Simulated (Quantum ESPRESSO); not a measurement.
A run of Quantum ESPRESSO 7.5 is set up as follows.

File pw.in:

```
&CONTROL
  calculation = 'scf'
  prefix = 'pwscf'
  outdir = './tmp'
  pseudo_dir = './pseudo'
  tprnfor = .true.
  tstress = .true.
  disk_io = 'low'
/
&SYSTEM
  ibrav = 0
  nat = 4
  ntyp = 2
  ecutwfc = 55
  ecutrho = 440
  nbnd = 18
  occupations = 'smearing'
  smearing = 'fd'
  degauss = 0.00367493
/
&ELECTRONS
  conv_thr = 8d-10
  electron_maxstep = 120
  mixing_beta = 0.5
/
ATOMIC_SPECIES
Li     6.9400 li_pbe_v1.4.uspp.F.UPF
Pb   207.2000 Pb.pbe-dn-kjpaw_psl.0.2.2.UPF
CELL_PARAMETERS angstrom
   0.0000000000    3.3435000000    3.3435000000
   3.3435000000    0.0000000000    3.3435000000
   3.3435000000    3.3435000000    0.0000000000
ATOMIC_POSITIONS crystal
Li     0.4931870000    0.4908449200    0.5054185300
Li     0.2469069500    0.2509536100    0.2477462200
Li     0.7677530500    0.7594014500    0.7446971600
Pb     0.9921530000    0.9988000100    0.0021380800
K_POINTS automatic
7 7 7 0 0 0
```

The input pp_density.in:

```
&INPUTPP
  prefix = 'pwscf'
  outdir = './tmp'
  filplot = 'density.dat'
  plot_num = 0
/
&PLOT
  nfile = 1
  filepp(1) = 'density.dat'
  iflag = 3
  output_format = 6
  fileout = 'density.cube'
/
```

Contents of pp_potential.in:

```
&INPUTPP
  prefix = 'pwscf'
  outdir = './tmp'
  filplot = 'potential.dat'
  plot_num = 11
/
&PLOT
  nfile = 1
  filepp(1) = 'potential.dat'
  iflag = 3
  output_format = 6
  fileout = 'potential.cube'
/
```

Potentials or basis: SSSP 1.3 efficiency PBE.

The run is started by

```console
$ OMP_NUM_THREADS=1 pw.x -in pw.in > pw.out
$ OMP_NUM_THREADS=1 pp.x -in pp_density.in > pp_density.out
$ OMP_NUM_THREADS=1 pp.x -in pp_potential.in > pp_potential.out
```

**Question.** Predict the band gap on the k mesh.

**Answer.** None (metal or under the smearing width).

**Question.** Estimate the pressure.

**Answer.** 0.2 GPa.

**Question.** Predict the largest force.

**Answer.** 0.302 eV/Å.

Forces in eV/Å, atoms in the order of the input:
```
Li   0.016  0.015  0.126
Li   0.008  0.007 -0.061
Li  -0.051 -0.122 -0.272
Pb   0.028  0.100  0.207
```

The run has no spin-orbit coupling, so splittings on Pb are missing.

Run time: the PBE single point behind this (4 atoms in its input) needed 3.9 min (wall time) on one thread of Intel Xeon Platinum 8488C (Sapphire Rapids). The host was shared with other jobs, which can slow a run.
